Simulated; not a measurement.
**Ga2H4F2: a few dozen steps of dynamics**

What does Ga2H4F2 do in its first 20 fs at constant energy, with the temperature set to 300 K?

Program: an electronic-structure code, Gaussian basis. Level of theory: BLYP/6-31G* with D4 dispersion. These are calculated values, not measurements.

### Step 1. The geometry

The geometry comes from an earlier relaxation with PBE0-D4 in a triple-zeta def2 set; it is a stationary point, not always the lowest conformer.

8 atoms, charge 0, spin multiplicity 1.

Atoms are counted from 1 here; the program's logs count them from 0.

Bond lengths: F1–Ga2 1.943 Å, F1–Ga4 1.943 Å, Ga2–F3 1.943 Å, Ga2–H5 1.552 Å, Ga2–H6 1.552 Å, F3–Ga4 1.943 Å, Ga4–H7 1.552 Å, Ga4–H8 1.552 Å. Angles: Ga2–F1–Ga4 100.6°, F1–Ga2–F3 79.4°, F1–Ga2–H5 107.1°, F1–Ga2–H6 107.1°, F3–Ga2–H5 107.1°, F3–Ga2–H6 107.1°, H5–Ga2–H6 135.0°, Ga2–F3–Ga4 100.6°, F1–Ga4–F3 79.4°, F1–Ga4–H7 107.1°, F1–Ga4–H8 107.1°, F3–Ga4–H7 107.1°, F3–Ga4–H8 107.1°, H7–Ga4–H8 135.0°.

### Step 2. Dynamics

in.yaml

```yaml
crystal:
  periodic: [false, false, false]
  atoms:
    - {symbol: F, position_ang: [-0.773112, 0.049145, 0.969968]}
    - {symbol: Ga, position_ang: [0.083905, 1.492329, -0.008614]}
    - {symbol: F, position_ang: [0.773273, -0.049150, -0.969857]}
    - {symbol: Ga, position_ang: [-0.083903, -1.492333, 0.008605]}
    - {symbol: H, position_ang: [-1.001383, 2.143504, -0.906898]}
    - {symbol: H, position_ang: [1.235977, 2.028259, 0.882623]}
    - {symbol: H, position_ang: [1.001351, -2.143730, 0.906765]}
    - {symbol: H, position_ang: [-1.236107, -2.028025, -0.882601]}
basis:
  gaussian: {orbitals: "6-31G*"}
hamiltonian: {xc: {name: BLYP}, dispersion: d4}
md: {timestep: 1 fs, n_steps: 20, ensemble: nve, temperature: 300, initial_velocities: maxwell_boltzmann, seed: 49}
```

Launch:

```console
> dft run in.yaml --threads 4 --pin off --events-out ev --progress --plain --max-ram 10444MiB
```

What it wrote:

```text
Functional definition: BLYP
  name "BLYP"
  cite "Becke, Phys. Rev. A 38, 3098 (1988) doi:10.1103/PhysRevA.38.3098"
  cite "Lee, Yang & Parr, Phys. Rev. B 37, 785 (1988) doi:10.1103/PhysRevB.37.785"
  parameter beta = 0.0042
  parameter a = 0.04918
  parameter b = 0.132
  parameter c = 0.2533
  parameter d = 0.349
  exchange = b88_x(beta = beta)
  correlation = lyp_c(a = a, b = b, c = c, d = d)
1224 factors; their error is unknown
mean field evaluation 1: about -110241.1186 eV, gradient 6.0e1 eV
mean field evaluation 2: about -110225.7595 eV, gradient 1.2e2 eV
mean field evaluation 4: about -110245.8308 eV, gradient 5.2e0 eV
mean field evaluation 8: about -110245.8610 eV, gradient 3.2e-2 eV
mean field evaluation 16: about -110245.8331 eV, gradient 2.1e-5 eV
mean field -110245.83313701 eV, -4051.4596404754 hartree, gradient 2.1e-5 eV, S^2 0.000000; 0 other end points of the search recorded, 0 dependent functions left out
the calculation of the forces begins
reference -110245.83354869 eV, -4051.4596556043 hartree; 42, 42 occupied and 66, 66 virtual orbitals, 1224 factors
md step     0: t =     0.00 fs  T =   300.0 K  F+E_penalty+E_count = -110246.19648940 eV  E_kin = 0.232668 eV  conserved = -110245.96382140 eV  (25 SCF iters)
these checks for a lower state are left out or cut short: starts, cluster_reference, orbital_swaps, neighbouring_geometries, increment
1224 factors; their error is unknown
mean field -110245.80292402 eV, -4051.4585301686 hartree, gradient 2.4e-5 eV, S^2 0.000000; 0 other end points of the search recorded, 0 dependent functions left out
the calculation of the forces begins
reference -110245.80333529 eV, -4051.4585452824 hartree; 42, 42 occupied and 66, 66 virtual orbitals, 1224 factors
md step     1: t =     1.00 fs  T =   263.5 K  F+E_penalty+E_count = -110246.16735302 eV  E_kin = 0.204324 eV  conserved = -110245.96302906 eV  (28 SCF iters, 3 dispersion substeps)
these checks for a lower state are left out or cut short: starts, cluster_reference, orbital_swaps, neighbouring_geometries, increment
1224 factors; their error is unknown
mean field -110245.75563089 eV, -4051.4567921782 hartree, gradient 3.8e-6 eV, S^2 0.000000; 0 other end points of the search recorded, 0 dependent functions left out
the calculation of the forces begins
reference -110245.75604195 eV, -4051.4568072844 hartree; 42, 42 occupied and 66, 66 virtual orbitals, 1224 factors
md step     2: t =     2.00 fs  T =   205.8 K  F+E_penalty+E_count = -110246.12081793 eV  E_kin = 0.159579 eV  conserved = -110245.96123907 eV  (28 SCF iters, 3 dispersion substeps)
these checks for a lower state are left out or cut short: starts, cluster_reference, orbital_swaps, neighbouring_geometries, increment
1224 factors; their error is unknown
mean field evaluation 32: about -110245.7423 eV, gradient 1.4e-3 eV
mean field -110245.71921246 eV, -4051.4554538256 hartree, gradient 2.5e-5 eV, S^2 0.000000; 0 other end points of the search recorded, 0 dependent functions left out
the calculation of the forces begins
reference -110245.71962351 eV, -4051.4554689313 hartree; 42, 42 occupied and 66, 66 virtual orbitals, 1224 factors
md step     3: t =     3.00 fs  T =   161.2 K  F+E_penalty+E_count = -110246.08469729 eV  E_kin = 0.124988 eV  conserved = -110245.95970894 eV  (28 SCF iters, 3 dispersion substeps)
these checks for a lower state are left out or cut short: starts, cluster_reference, orbital_swaps, neighbouring_geometries, increment
1224 factors; their error is unknown
mean field -110245.71670899 eV, -4051.4553618247 hartree, gradient 3.6e-6 eV, S^2 0.000000; 0 other end points of the search recorded, 0 dependent functions left out
the calculation of the forces begins
reference -110245.71712019 eV, -4051.4553769359 hartree; 42, 42 occupied and 66, 66 virtual orbitals, 1224 factors
md step     4: t =     4.00 fs  T =   157.5 K  F+E_penalty+E_count = -110246.08196490 eV  E_kin = 0.122181 eV  conserved = -110245.95978346 eV  (29 SCF iters, 3 dispersion substeps)
these checks for a lower state are left out or cut short: starts, cluster_reference, orbital_swaps, neighbouring_geometries, increment
1224 factors; their error is unknown
mean field -110245.74700694 eV, -4051.4564752538 hartree, gradient 1.7e-5 eV, S^2 0.000000; 0 other end points of the search recorded, 0 dependent functions left out
the calculation of the forces begins
reference -110245.74741843 eV, -4051.4564903758 hartree; 42, 42 occupied and 66, 66 virtual orbitals, 1224 factors
md step     5: t =     5.00 fs  T =   193.6 K  F+E_penalty+E_count = -110246.11154575 eV  E_kin = 0.150185 eV  conserved = -110245.96136075 eV  (28 SCF iters, 3 dispersion substeps)
these checks for a lower state are left out or cut short: starts, cluster_reference, orbital_swaps, neighbouring_geometries, increment
1224 factors; their error is unknown
mean field -110245.78624172 eV, -4051.4579171052 hartree, gradient 1.3e-5 eV, S^2 0.000000; 0 other end points of the search recorded, 0 dependent functions left out
the calculation of the forces begins
reference -110245.78665364 eV, -4051.4579322432 hartree; 42, 42 occupied and 66, 66 virtual orbitals, 1224 factors
md step     6: t =     6.00 fs  T =   240.7 K  F+E_penalty+E_count = -110246.14971138 eV  E_kin = 0.186679 eV  conserved = -110245.96303243 eV  (28 SCF iters, 3 dispersion substeps)
these checks for a lower state are left out or cut short: starts, cluster_reference, orbital_swaps, neighbouring_geometries, increment
1224 factors; their error is unknown
mean field evaluation 64: about -110245.8080 eV, gradient 8.8e-6 eV
mean field -110245.80798350 eV, -4051.4587161010 hartree, gradient 8.8e-6 eV, S^2 0.000000; 0 other end points of the search recorded, 0 dependent functions left out
the calculation of the forces begins
reference -110245.80839598 eV, -4051.4587312595 hartree; 42, 42 occupied and 66, 66 virtual orbitals, 1224 factors
md step     7: t =     7.00 fs  T =   266.3 K  F+E_penalty+E_count = -110246.17022399 eV  E_kin = 0.206556 eV  conserved = -110245.96366823 eV  (29 SCF iters, 3 dispersion substeps)
these checks for a lower state are left out or cut short: starts, cluster_reference, orbital_swaps, neighbouring_geometries, increment
1224 factors; their error is unknown
mean field -110245.80053157 eV, -4051.4584422478 hartree, gradient 4.0e-6 eV, S^2 0.000000; 0 other end points of the search recorded, 0 dependent functions left out
the calculation of the forces begins
reference -110245.80094468 eV, -4051.4584574293 hartree; 42, 42 occupied and 66, 66 virtual orbitals, 1224 factors
md step     8: t =     8.00 fs  T =   255.8 K  F+E_penalty+E_count = -110246.16157712 eV  E_kin = 0.198378 eV  conserved = -110245.96319913 eV  (29 SCF iters, 3 dispersion substeps)
these checks for a lower state are left out or cut short: starts, cluster_reference, orbital_swaps, neighbouring_geometries, increment
1224 factors; their error is unknown
mean field -110245.76920719 eV, -4051.4572910979 hartree, gradient 1.6e-5 eV, S^2 0.000000; 0 other end points of the search recorded, 0 dependent functions left out
the calculation of the forces begins
reference -110245.76962090 eV, -4051.4573063015 hartree; 42, 42 occupied and 66, 66 virtual orbitals, 1224 factors
md step     9: t =     9.00 fs  T =   215.4 K  F+E_penalty+E_count = -110246.12924489 eV  E_kin = 0.167073 eV  conserved = -110245.96217235 eV  (29 SCF iters, 3 dispersion substeps)
these checks for a lower state are left out or cut short: starts, cluster_reference, orbital_swaps, neighbouring_geometries, increment
1224 factors; their error is unknown
mean field -110245.72881124 eV, -4051.4558065741 hartree, gradient 2.4e-5 eV, S^2 0.000000; 0 other end points of the search recorded, 0 dependent functions left out
the calculation of the forces begins
reference -110245.72922545 eV, -4051.4558217960 hartree; 42, 42 occupied and 66, 66 virtual orbitals, 1224 factors
md step    10: t =    10.00 fs  T =   163.7 K  F+E_penalty+E_count = -110246.08811582 eV  E_kin = 0.126982 eV  conserved = -110245.96113357 eV  (29 SCF iters, 3 dispersion substeps)
these checks for a lower state are left out or cut short: starts, cluster_reference, orbital_swaps, neighbouring_geometries, increment
1224 factors; their error is unknown
mean field -110245.69519862 eV, -4051.4545713331 hartree, gradient 2.2e-5 eV, S^2 0.000000; 0 other end points of the search recorded, 0 dependent functions left out
the calculation of the forces begins
reference -110245.69561319 eV, -4051.4545865683 hartree; 42, 42 occupied and 66, 66 virtual orbitals, 1224 factors
md step    11: t =    11.00 fs  T =   120.8 K  F+E_penalty+E_count = -110246.05406524 eV  E_kin = 0.093668 eV  conserved = -110245.96039703 eV  (29 SCF iters, 3 dispersion substeps)
these checks for a lower state are left out or cut short: starts, cluster_reference, orbital_swaps, neighbouring_geometries, increment
1224 factors; their error is unknown
mean field evaluation 96: about -110245.6799 eV, gradient 6.0e-2 eV
mean field -110245.67995200 eV, -4051.4540110301 hartree, gradient 4.0e-6 eV, S^2 0.000000; 0 other end points of the search recorded, 0 dependent functions left out
the calculation of the forces begins
reference -110245.68036679 eV, -4051.4540262735 hartree; 42, 42 occupied and 66, 66 virtual orbitals, 1224 factors
md step    12: t =    12.00 fs  T =   101.3 K  F+E_penalty+E_count = -110246.03865015 eV  E_kin = 0.078557 eV  conserved = -110245.96009282 eV  (30 SCF iters, 3 dispersion substeps)
these checks for a lower state are left out or cut short: starts, cluster_reference, orbital_swaps, neighbouring_geometries, increment
1224 factors; their error is unknown
mean field -110245.68793962 eV, -4051.4543045699 hartree, gradient 4.3e-6 eV, S^2 0.000000; 0 other end points of the search recorded, 0 dependent functions left out
the calculation of the forces begins
reference -110245.68835451 eV, -4051.4543198168 hartree; 42, 42 occupied and 66, 66 virtual orbitals, 1224 factors
md step    13: t =    13.00 fs  T =   111.5 K  F+E_penalty+E_count = -110246.04670375 eV  E_kin = 0.086442 eV  conserved = -110245.96026172 eV  (30 SCF iters, 3 dispersion substeps)
these checks for a lower state are left out or cut short: starts, cluster_reference, orbital_swaps, neighbouring_geometries, increment
1224 factors; their error is unknown
mean field -110245.71647920 eV, -4051.4553533800 hartree, gradient 4.7e-6 eV, S^2 0.000000; 0 other end points of the search recorded, 0 dependent functions left out
the calculation of the forces begins
reference -110245.71689407 eV, -4051.4553686262 hartree; 42, 42 occupied and 66, 66 virtual orbitals, 1224 factors
md step    14: t =    14.00 fs  T =   147.8 K  F+E_penalty+E_count = -110246.07552369 eV  E_kin = 0.114621 eV  conserved = -110245.96090235 eV  (30 SCF iters, 3 dispersion substeps)
these checks for a lower state are left out or cut short: starts, cluster_reference, orbital_swaps, neighbouring_geometries, increment
1224 factors; their error is unknown
mean field -110245.75549452 eV, -4051.4567871666 hartree, gradient 4.9e-6 eV, S^2 0.000000; 0 other end points of the search recorded, 0 dependent functions left out
the calculation of the forces begins
reference -110245.75590930 eV, -4051.4568024094 hartree; 42, 42 occupied and 66, 66 virtual orbitals, 1224 factors
md step    15: t =    15.00 fs  T =   197.4 K  F+E_penalty+E_count = -110246.11501857 eV  E_kin = 0.153093 eV  conserved = -110245.96192513 eV  (30 SCF iters, 3 dispersion substeps)
these checks for a lower state are left out or cut short: starts, cluster_reference, orbital_swaps, neighbouring_geometries, increment
1224 factors; their error is unknown
mean field evaluation 128: about -110245.7893 eV, gradient 5.0e-6 eV
mean field -110245.78929509 eV, -4051.4580293148 hartree, gradient 5.0e-6 eV, S^2 0.000000; 0 other end points of the search recorded, 0 dependent functions left out
the calculation of the forces begins
reference -110245.78970977 eV, -4051.4580445538 hartree; 42, 42 occupied and 66, 66 virtual orbitals, 1224 factors
md step    16: t =    16.00 fs  T =   240.4 K  F+E_penalty+E_count = -110246.14945786 eV  E_kin = 0.186407 eV  conserved = -110245.96305086 eV  (28 SCF iters, 3 dispersion substeps)
these checks for a lower state are left out or cut short: starts, cluster_reference, orbital_swaps, neighbouring_geometries, increment
1224 factors; their error is unknown
mean field -110245.80139645 eV, -4051.4584740313 hartree, gradient 2.3e-5 eV, S^2 0.000000; 0 other end points of the search recorded, 0 dependent functions left out
the calculation of the forces begins
reference -110245.80181110 eV, -4051.4584892694 hartree; 42, 42 occupied and 66, 66 virtual orbitals, 1224 factors
1224 factors; their error is unknown
mean field -110245.80139645 eV, -4051.4584740313 hartree, gradient 2.3e-5 eV, S^2 0.000000; 1 other end points of the search recorded, 0 dependent functions left out
the calculation of the forces begins
reference -110245.80181110 eV, -4051.4584892694 hartree; 42, 42 occupied and 66, 66 virtual orbitals, 1224 factors
md step    17: t =    17.00 fs  T =   256.0 K  F+E_penalty+E_count = -110246.16227179 eV  E_kin = 0.198535 eV  conserved = -110245.96373704 eV  (27 SCF iters, 3 dispersion substeps)
these checks for a lower state are left out or cut short: starts, cluster_reference, orbital_swaps, neighbouring_geometries, increment
1224 factors; their error is unknown
mean field evaluation 160: about -110245.7830 eV, gradient 2.2e-5 eV
mean field -110245.78303916 eV, -4051.4577994134 hartree, gradient 2.2e-5 eV, S^2 0.000000; 0 other end points of the search recorded, 0 dependent functions left out
the calculation of the forces begins
reference -110245.78345394 eV, -4051.4578146563 hartree; 42, 42 occupied and 66, 66 virtual orbitals, 1224 factors
md step    18: t =    18.00 fs  T =   233.7 K  F+E_penalty+E_count = -110246.14456960 eV  E_kin = 0.181219 eV  conserved = -110245.96335094 eV  (27 SCF iters, 3 dispersion substeps)
these checks for a lower state are left out or cut short: starts, cluster_reference, orbital_swaps, neighbouring_geometries, increment
1224 factors; their error is unknown
mean field -110245.74219598 eV, -4051.4562984543 hartree, gradient 4.6e-6 eV, S^2 0.000000; 0 other end points of the search recorded, 0 dependent functions left out
the calculation of the forces begins
reference -110245.74261105 eV, -4051.4563137079 hartree; 42, 42 occupied and 66, 66 virtual orbitals, 1224 factors
md step    19: t =    19.00 fs  T =   183.6 K  F+E_penalty+E_count = -110246.10416491 eV  E_kin = 0.142397 eV  conserved = -110245.96176764 eV  (29 SCF iters, 3 dispersion substeps)
these checks for a lower state are left out or cut short: starts, cluster_reference, orbital_swaps, neighbouring_geometries, increment
1224 factors; their error is unknown
mean field -110245.70419255 eV, -4051.4549018540 hartree, gradient 4.8e-6 eV, S^2 0.000000; 0 other end points of the search recorded, 0 dependent functions left out
the calculation of the forces begins
reference -110245.70460803 eV, -4051.4549171227 hartree; 42, 42 occupied and 66, 66 virtual orbitals, 1224 factors
1224 factors; their error is unknown
mean field evaluation 192: about -110245.7042 eV, gradient 1.1e-4 eV
mean field -110245.70419255 eV, -4051.4549018540 hartree, gradient 4.8e-6 eV, S^2 0.000000; 1 other end points of the search recorded, 0 dependent functions left out
the calculation of the forces begins
reference -110245.70460803 eV, -4051.4549171227 hartree; 42, 42 occupied and 66, 66 virtual orbitals, 1224 factors
md step    20: t =    20.00 fs  T =   137.0 K  F+E_penalty+E_count = -110246.06623264 eV  E_kin = 0.106272 eV  conserved = -110245.95996095 eV  (28 SCF iters, 3 dispersion substeps)
Total energy: -110246.06664813 eV, -4051.4682218507 hartree
Atom 0 at    -0.756064     0.109889     1.060411 Å, force     0.029376    -0.598257    -0.194109 eV/Å
Atom 1 at     0.065052     1.487407    -0.015553 Å, force    -0.622814     0.102600    -0.654198 eV/Å
Atom 2 at     0.871166    -0.034248    -0.967877 Å, force    -0.341976    -0.517684     0.069616 eV/Å
Atom 3 at    -0.092826    -1.507351    -0.006808 Å, force    -1.009351     1.006664    -0.712225 eV/Å
Atom 4 at    -1.055767     2.116561    -0.907801 Å, force    -0.066986    -0.021245    -0.042633 eV/Å
Atom 5 at     1.250292     2.012124     0.722106 Å, force     0.919786     0.556475     0.714869 eV/Å
Atom 6 at     0.867526    -2.199399     0.879520 Å, force     1.013936    -0.638664     0.839851 eV/Å
Atom 7 at    -1.307356    -1.975764    -0.889787 Å, force     0.078029     0.110110    -0.021172 eV/Å
Dipole moment:    -0.001163    -0.119955     0.002880 e Å
```

Wall time 28 s (4 threads of Arm Neoverse V1, shared host).

### Step 3. The trajectory

Step by step, with energies from the first frame:

```csv
time (fs),T (K),potential (meV),conserved (meV),Ga4–H7 (Å)
0.0,300,0.0,0.00,1.552
1.0,263,29.1,0.79,1.519
2.0,206,75.7,2.58,1.493
3.0,161,111.8,4.11,1.479
4.0,158,114.5,4.04,1.480
5.0,194,84.9,2.46,1.495
6.0,241,46.8,0.79,1.522
7.0,266,26.3,0.15,1.555
8.0,256,34.9,0.62,1.591
9.0,215,67.2,1.65,1.624
10.0,164,108.4,2.69,1.650
11.0,121,142.4,3.42,1.667
12.0,101,157.8,3.73,1.674
13.0,111,149.8,3.56,1.670
14.0,148,121.0,2.92,1.654
15.0,197,81.5,1.90,1.629
16.0,240,47.0,0.77,1.597
17.0,256,34.2,0.08,1.561
18.0,234,51.9,0.47,1.526
19.0,184,92.3,2.05,1.497
20.0,137,130.3,3.86,1.479
```

Positions (Å) and forces (eV/Å) at 20.0 fs:

```xyz
8

F    -0.756    0.110    1.060    0.029   -0.598   -0.194
Ga    0.065    1.487   -0.016   -0.623    0.103   -0.654
F     0.871   -0.034   -0.968   -0.342   -0.518    0.070
Ga   -0.093   -1.507   -0.007   -1.009    1.007   -0.712
H    -1.056    2.117   -0.908   -0.067   -0.021   -0.043
H     1.250    2.012    0.722    0.920    0.556    0.715
H     0.868   -2.199    0.880    1.014   -0.639    0.840
H    -1.307   -1.976   -0.890    0.078    0.110   -0.021
```

### Step 4. Results

| quantity | value |
| --- | --- |
| length | 20 steps of 1.0 fs |
| temperature, first and last frame | 300, 137 K |
| temperature, second half | mean 172 K, from 101 to 256 K |
| swing of the potential | 158 meV |
| largest change of the conserved energy | 4.11 meV |
| range of Ga4–H7 | 1.479 to 1.674 Å |

**Reading.** The temperature starts at 300 K and ranges from 101 to 300 K; in so small a system it swings widely. The conserved energy moves by 4.11 meV, 2.6 % of the potential's swing, so the step is short enough for this stretch. Ga4–H7 swings most, by 0.20 Å; no bond breaks. A run of 20 fs gives no averages.
